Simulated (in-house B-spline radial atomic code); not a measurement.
**Pa⁸⁰⁺: ionisation energy by several methods**

Aim: the ionisation energy of Pa⁸⁰⁺ by several methods, each as the difference of two self-consistent energies (Pa⁸⁰⁺ and the next ion, [He] 2s2 2p6).

The numbers are computed with in-house B-spline radial atomic code version 1 (scalar-relativistic (X2C), several functionals, spin-polarised; spherical all-electron atom at the radial basis limit), except any that are marked as measured or tabulated.

### Step 1. Starting point

```
element       : protactinium (Z = 91)
charge        : +80
electrons     : 11
configuration : [Ne] 3s1
nucleus       : Fermi, rms radius 5.700 fm
```

Outer shells as boxes (Hund's rule):

[Ne] 3s1
```
[Ne] core
3s [↑ ]
```

Where spins are not typed, each open shell is filled with up spins first.

### Step 2. TPSS

Settings of the run:

```ini
Z = 91
electrons = 11.0
configuration = [Ne] 3s1
hamiltonian = x2c
method = tpss,tpss
spin_polarised = True
nucleus = fermi
rms_radius = 5.699522479557397
mass_number = 231
atomic_mass = 231.0358825
speed_of_light = 137.035999084
```

Main fields of the result record, rounded:

```text
{
  "status": "converged",
  "scf [iteration, energy, orbital gradient]": [
    [1, -18095.4978272, 0.149],
    [2, -18095.499897, 0.000605],
    [3, -18095.499897, 0.000302],
    [4, -18095.499897, 0.000151],
    [5, -18095.499897, 4.61e-06],
    [6, -18095.499897, 2.99e-06],
    [7, -18095.499897, 1.72e-06],
    [8, -18095.4998971, 2.01e-07]
  ],
  "energy [hartree]": {"total": -18095.4998971, "kinetic": 23404.7043813, "nuclear": -42476.772554, "coulomb": 1174.19087629, "xc": -197.622600658},
  "orbitals [hartree, bohr; first row names the columns]": [
    ["name", "occ", "eps", "<r>", "<r^2>", "<1/r>", "r_max"],
    ["1s up", 1.0, -4432.5335, 0.012927, 0.00024101, 138.6, 0.0072122],
    ["1s down", 1.0, -4432.1866, 0.012928, 0.00024104, 138.59, 0.0072132],
    ["2s up", 1.0, -1051.661, 0.056476, 0.0038442, 33.606, 0.048539],
    ["2s down", 1.0, -1051.3746, 0.056469, 0.0038426, 33.605, 0.048544],
    ["2p up", 3.0, -930.60865, 0.052353, 0.0033637, 24.766, 0.040535],
    ["2p down", 3.0, -930.36804, 0.052341, 0.0033617, 24.769, 0.040539],
    ["3s up", 1.0, -433.3696, 0.13798, 0.021888, 13.021, 0.13208]
  ],
  "sum_r [bohr^k]": {"-1": 506.0291, "1": 0.5908669, "2": 0.05023325},
  "radius_at_0.001 [bohr]": 0.3984,
  "radius_enclosing [bohr]": {"0.5": 0.0454, "0.9": 0.103, "0.99": 0.1966},
  "slater [hartree]": {
    "F0(2p up,2p up)": 17.425,
    "F2(2p up,2p up)": 8.1293,
    "F0(2p up,2p down)": 17.427,
    "F2(2p up,2p down)": 8.1303,
    "F0(2p up,3s up)": 8.5587,
    "G1(2p up,3s up)": 0.93376,
    "F0(2p down,2p down)": 17.428,
    "F2(2p down,2p down)": 8.1313,
    "F0(2p down,3s up)": 8.559,
    "F0(3s up,3s up)": 6.5207
  },
  "ionisation_energy [hartree]": 435.957418
}
```

Run time: 0.2 s. Hardware: 1 thread, shared host.

The run also solves the next ion with the same method; the record keeps the difference, ionisation_energy. radius_at_0.001 is where the density falls to 0.001 electrons per bohr³. Meta-GGA runs start from a PBE run whose iterations are not counted.

Radial density 4πr²n(r) and radial functions P(r) = rR(r):

| r (bohr) | 4πr²n | 2p down | 3s up |
| --- | --- | --- | --- |
| 0.000959 | 33.09 | 0.0548 | 0.8149 |
| 0.00133 | 46.60 | 0.0864 | 0.9609 |
| 0.00185 | 64.13 | 0.1376 | 1.1157 |
| 0.00256 | 84.78 | 0.2188 | 1.2617 |
| 0.00355 | 107.0 | 0.3491 | 1.3771 |
| 0.00493 | 126.3 | 0.5555 | 1.4201 |
| 0.00684 | 136.1 | 0.8716 | 1.3307 |
| 0.00949 | 131.3 | 1.3369 | 1.0362 |
| 0.0132 | 114.0 | 1.9830 | 0.4686 |
| 0.0183 | 100.7 | 2.7737 | -0.3553 |
| 0.0254 | 111.5 | 3.5880 | -1.2742 |
| 0.0352 | 139.8 | 4.1417 | -1.8646 |
| 0.0488 | 140.2 | 4.0801 | -1.5512 |
| 0.0677 | 88.42 | 3.2206 | -0.0331 |
| 0.0939 | 33.64 | 1.8662 | 2.0246 |
| 0.130 | 13.49 | 0.7088 | 3.0622 |
| 0.181 | 5.282 | 0.1444 | 2.2630 |
| 0.251 | 0.7007 | 0.0130 | 0.8363 |
| 0.348 | 0.01725 | 0.0004 | 0.1313 |
| 0.483 | 4.279e-05 | 0.0000 | 0.0065 |

On the record's full grid the radial density has clear maxima near r = 0.0068, 0.041 bohr.

X-ray form factor of the spherical density:

| sinθ/λ (1/Å) | f (electrons) |
| --- | --- |
| 0 | 11.000 |
| 0.1 | 10.996 |
| 0.2 | 10.985 |
| 0.3 | 10.967 |
| 0.4 | 10.941 |
| 0.6 | 10.869 |
| 0.8 | 10.769 |
| 1 | 10.644 |
| 1.4 | 10.326 |
| 1.8 | 9.937 |
| 2.5 | 9.144 |
| 4 | 7.342 |
| 6 | 5.259 |

### Step 3. SCAN

Settings: those of step 2 with these lines changed.

```diff
@@ -4,3 +4,3 @@
 hamiltonian = x2c
-method = tpss,tpss
+method = scan,scan
 spin_polarised = True
```

From the record:

```text
{
  "status": "converged",
  "scf [iteration, energy, orbital gradient]": [
    [1, -18095.5414366, 0.327],
    [2, -18095.5470766, 0.00311],
    [3, -18095.5470769, 0.00157],
    [4, -18095.5470769, 0.000797],
    [5, -18095.547077, 9.92e-06],
    [6, -18095.547077, 3.54e-07]
  ],
  "energy [hartree]": {"total": -18095.547077, "kinetic": 23402.7370659, "nuclear": -42474.8654558, "coulomb": 1174.25934216, "xc": -197.678029206},
  "orbitals [hartree, bohr; first row names the columns]": [
    ["name", "occ", "eps", "<r>"],
    ["1s up", 1.0, -4434.5274, 0.01293],
    ["1s down", 1.0, -4434.119, 0.012931],
    ["2s up", 1.0, -1052.7989, 0.056457],
    ["2s down", 1.0, -1052.5728, 0.056457],
    ["2p up", 3.0, -931.46194, 0.052342],
    ["2p down", 3.0, -931.20235, 0.05233],
    ["3s up", 1.0, -433.43422, 0.13805]
  ],
  "sum_r [bohr^k]": {"-1": 505.9942, "1": 0.5908446, "2": 0.05023534},
  "ionisation_energy [hartree]": 435.678507
}
```

Run time: 0.23 s. Hardware: 1 thread, shared host.

### Step 4. r2SCAN

Settings: those of step 3 with these lines changed.

```diff
@@ -4,3 +4,3 @@
 hamiltonian = x2c
-method = scan,scan
+method = r2scan
 spin_polarised = True
```

From the record:

```text
{
  "status": "converged",
  "scf [iteration, energy, orbital gradient]": [
    [1, -18095.0034647, 0.3],
    [2, -18095.0083103, 0.00268],
    [3, -18095.0083104, 0.00135],
    [4, -18095.0083105, 0.000683],
    [5, -18095.0083105, 7.63e-06],
    [6, -18095.0083105, 2.5e-07]
  ],
  "energy [hartree]": {"total": -18095.0083105, "kinetic": 23402.1576578, "nuclear": -42474.2444916, "coulomb": 1174.21237535, "xc": -197.133852056},
  "orbitals [hartree, bohr; first row names the columns]": [
    ["name", "occ", "eps", "<r>"],
    ["1s up", 1.0, -4434.4424, 0.01293],
    ["1s down", 1.0, -4434.0801, 0.012931],
    ["2s up", 1.0, -1052.7209, 0.056459],
    ["2s down", 1.0, -1052.4727, 0.05646],
    ["2p up", 3.0, -931.39099, 0.052345],
    ["2p down", 3.0, -931.14542, 0.052333],
    ["3s up", 1.0, -433.39733, 0.13806]
  ],
  "sum_r [bohr^k]": {"-1": 505.9884, "1": 0.5908747, "2": 0.05024117},
  "ionisation_energy [hartree]": 435.634713
}
```

Wall time 0.16 s (1 thread, shared host).

### Step 5. LDA (PW92)

Settings: those of step 4 with these lines changed.

```diff
@@ -4,3 +4,3 @@
 hamiltonian = x2c
-method = r2scan
+method = lda,pw
 spin_polarised = True
```

From the record:

```text
{
  "status": "converged",
  "scf [iteration, energy, orbital gradient]": [
    [1, -18048.39076, 11.1],
    [2, -18079.7588689, 0.569],
    [3, -18079.8213358, 0.27],
    [4, -18079.8354078, 0.128],
    [5, -18079.8394845, 0.0066],
    [6, -18079.8394953, 1.24e-06],
    [7, -18079.8394953, 3.43e-09]
  ],
  "energy [hartree]": {"total": -18079.8394953, "kinetic": 23373.4917702, "nuclear": -42445.1322705, "coulomb": 1173.64043865, "xc": -181.839433682},
  "orbitals [hartree, bohr; first row names the columns]": [
    ["name", "occ", "eps", "<r>"],
    ["1s up", 1.0, -4426.7229, 0.012941],
    ["1s down", 1.0, -4426.3478, 0.012942],
    ["2s up", 1.0, -1050.3085, 0.056531],
    ["2s down", 1.0, -1050.0333, 0.056519],
    ["2p up", 3.0, -930.08462, 0.052368],
    ["2p down", 3.0, -929.84227, 0.052352],
    ["3s up", 1.0, -433.18549, 0.13799]
  ],
  "sum_r [bohr^k]": {"-1": 505.5998, "1": 0.5910823, "2": 0.05026342},
  "ionisation_energy [hartree]": 435.823156
}
```

It took 0.09 s on 1 thread, shared host.

### Step 6. PW91

Settings: those of step 5 with these lines changed.

```diff
@@ -4,3 +4,3 @@
 hamiltonian = x2c
-method = lda,pw
+method = pw91,pw91
 spin_polarised = True
```

From the record:

```text
{
  "status": "converged",
  "scf [iteration, energy, orbital gradient]": [
    [1, -18064.3695721, 11.1],
    [2, -18096.1958797, 0.56],
    [3, -18096.2581825, 0.266],
    [4, -18096.272229, 0.126],
    [5, -18096.2763021, 0.00645],
    [6, -18096.2763128, 2.06e-06],
    [7, -18096.2763128, 3.74e-08]
  ],
  "energy [hartree]": {"total": -18096.2763128, "kinetic": 23409.4502012, "nuclear": -42481.5256256, "coulomb": 1174.206152, "xc": -198.407040369},
  "orbitals [hartree, bohr; first row names the columns]": [
    ["name", "occ", "eps", "<r>"],
    ["1s up", 1.0, -4430.8827, 0.012929],
    ["1s down", 1.0, -4430.5498, 0.012929],
    ["2s up", 1.0, -1051.2129, 0.056487],
    ["2s down", 1.0, -1050.9346, 0.056478],
    ["2p up", 3.0, -930.47153, 0.052352],
    ["2p down", 3.0, -930.22919, 0.05234],
    ["3s up", 1.0, -433.42538, 0.13796]
  ],
  "sum_r [bohr^k]": {"-1": 506.1028, "1": 0.5908588, "2": 0.05023154},
  "ionisation_energy [hartree]": 436.161775
}
```

Run time: 0.1 s. Hardware: 1 thread, shared host.

### Step 7. BLYP

Settings: those of step 6 with these lines changed.

```diff
@@ -4,3 +4,3 @@
 hamiltonian = x2c
-method = pw91,pw91
+method = b88,lyp
 spin_polarised = True
```

From the record:

```text
{
  "status": "converged",
  "scf [iteration, energy, orbital gradient]": [
    [1, -18064.7438337, 11.1],
    [2, -18096.5794166, 0.56],
    [3, -18096.6415007, 0.266],
    [4, -18096.6555018, 0.126],
    [5, -18096.6595636, 0.00643],
    [6, -18096.6595742, 1.93e-06],
    [7, -18096.6595742, 8.23e-09]
  ],
  "energy [hartree]": {"total": -18096.6595742, "kinetic": 23410.2611182, "nuclear": -42482.3500011, "coulomb": 1174.22292573, "xc": -198.793617031},
  "orbitals [hartree, bohr; first row names the columns]": [
    ["name", "occ", "eps", "<r>"],
    ["1s up", 1.0, -4430.9146, 0.012929],
    ["1s down", 1.0, -4430.5825, 0.012929],
    ["2s up", 1.0, -1051.1979, 0.056486],
    ["2s down", 1.0, -1050.9362, 0.056477],
    ["2p up", 3.0, -930.45017, 0.052352],
    ["2p down", 3.0, -930.21941, 0.052339],
    ["3s up", 1.0, -433.43844, 0.13795]
  ],
  "sum_r [bohr^k]": {"-1": 506.1147, "1": 0.5908382, "2": 0.0502247},
  "ionisation_energy [hartree]": 436.12575
}
```

Wall time 0.11 s (1 thread, shared host).

### Step 8. PBEsol

Settings: those of step 7 with these lines changed.

```diff
@@ -4,3 +4,3 @@
 hamiltonian = x2c
-method = b88,lyp
+method = pbesol
 spin_polarised = True
```

From the record:

```text
{
  "status": "converged",
  "scf [iteration, energy, orbital gradient]": [
    [1, -18057.2557636, 11.1],
    [2, -18088.8427354, 0.556],
    [3, -18088.9041346, 0.264],
    [4, -18088.9179832, 0.125],
    [5, -18088.9220016, 0.00638],
    [6, -18088.922012, 1.73e-06],
    [7, -18088.922012, 3.87e-09]
  ],
  "energy [hartree]": {"total": -18088.922012, "kinetic": 23394.8394967, "nuclear": -42466.7130898, "coulomb": 1173.94682755, "xc": -190.995246437},
  "orbitals [hartree, bohr; first row names the columns]": [
    ["name", "occ", "eps", "<r>"],
    ["1s up", 1.0, -4428.8928, 0.012934],
    ["1s down", 1.0, -4428.5504, 0.012934],
    ["2s up", 1.0, -1050.7959, 0.056503],
    ["2s down", 1.0, -1050.527, 0.056492],
    ["2p up", 3.0, -930.22275, 0.05236],
    ["2p down", 3.0, -929.98598, 0.052346],
    ["3s up", 1.0, -433.2613, 0.13798]
  ],
  "sum_r [bohr^k]": {"-1": 505.9021, "1": 0.5909621, "2": 0.05024636},
  "ionisation_energy [hartree]": 435.927487
}
```

Run time: 0.1 s. Hardware: 1 thread, shared host.

### Step 9. The ladder

| method | rung | total energy (hartree) | ΔSCF (eV) | −ε highest (eV) | ΔSCF less tabulated (eV) |
| --- | --- | --- | --- | --- | --- |
| LDA (PW92) | LDA | -18079.8395 | 11859.4 | 11787.6 (3s up) | +19.4 |
| PW91 | GGA | -18096.2763 | 11868.6 | 11794.1 (3s up) | +28.6 |
| BLYP | GGA | -18096.6596 | 11867.6 | 11794.5 (3s up) | +27.6 |
| PBEsol | GGA | -18088.9220 | 11862.2 | 11789.6 (3s up) | +22.2 |
| TPSS | meta-GGA | -18095.4999 | 11863.0 | 11792.6 (3s up) | +23.0 |
| SCAN | meta-GGA | -18095.5471 | 11855.4 | 11794.3 (3s up) | +15.4 |
| r2SCAN | meta-GGA | -18095.0083 | 11854.2 | 11793.3 (3s up) | +14.2 |

What this shows: Against the tabulated ionisation energy, 11840 ± 150 eV (tabulated theoretical; NIST Atomic Spectra Database), the best here is r2SCAN (+14.2 eV) and the worst PW91 (+28.6 eV, or 0.24 %). Mean absolute error by rung (exchange-only levels left out): LDA 19.35 eV, GGA 26.11 eV, meta-GGA 17.55 eV. The table's own uncertainty is as large as these misses, so the order means little. Relativistic terms that these runs lack can be as large as the gaps between close methods, so the nearest may be so by luck. Spin-orbit coupling is left out.

What each method cost (CPU seconds, one thread, shared host; runs marked * also made radial tables):

| method | CPU time | miss (eV) |
| --- | --- | --- |
| LDA (PW92) | 0.09 s | +19.4 |
| PW91 | 0.1 s | +28.6 |
| PBEsol | 0.1 s | +22.2 |
| BLYP | 0.11 s | +27.6 |
| r2SCAN | 0.15 s | +14.2 |
| TPSS* | 0.2 s | +23.0 |
| SCAN | 0.22 s | +15.4 |
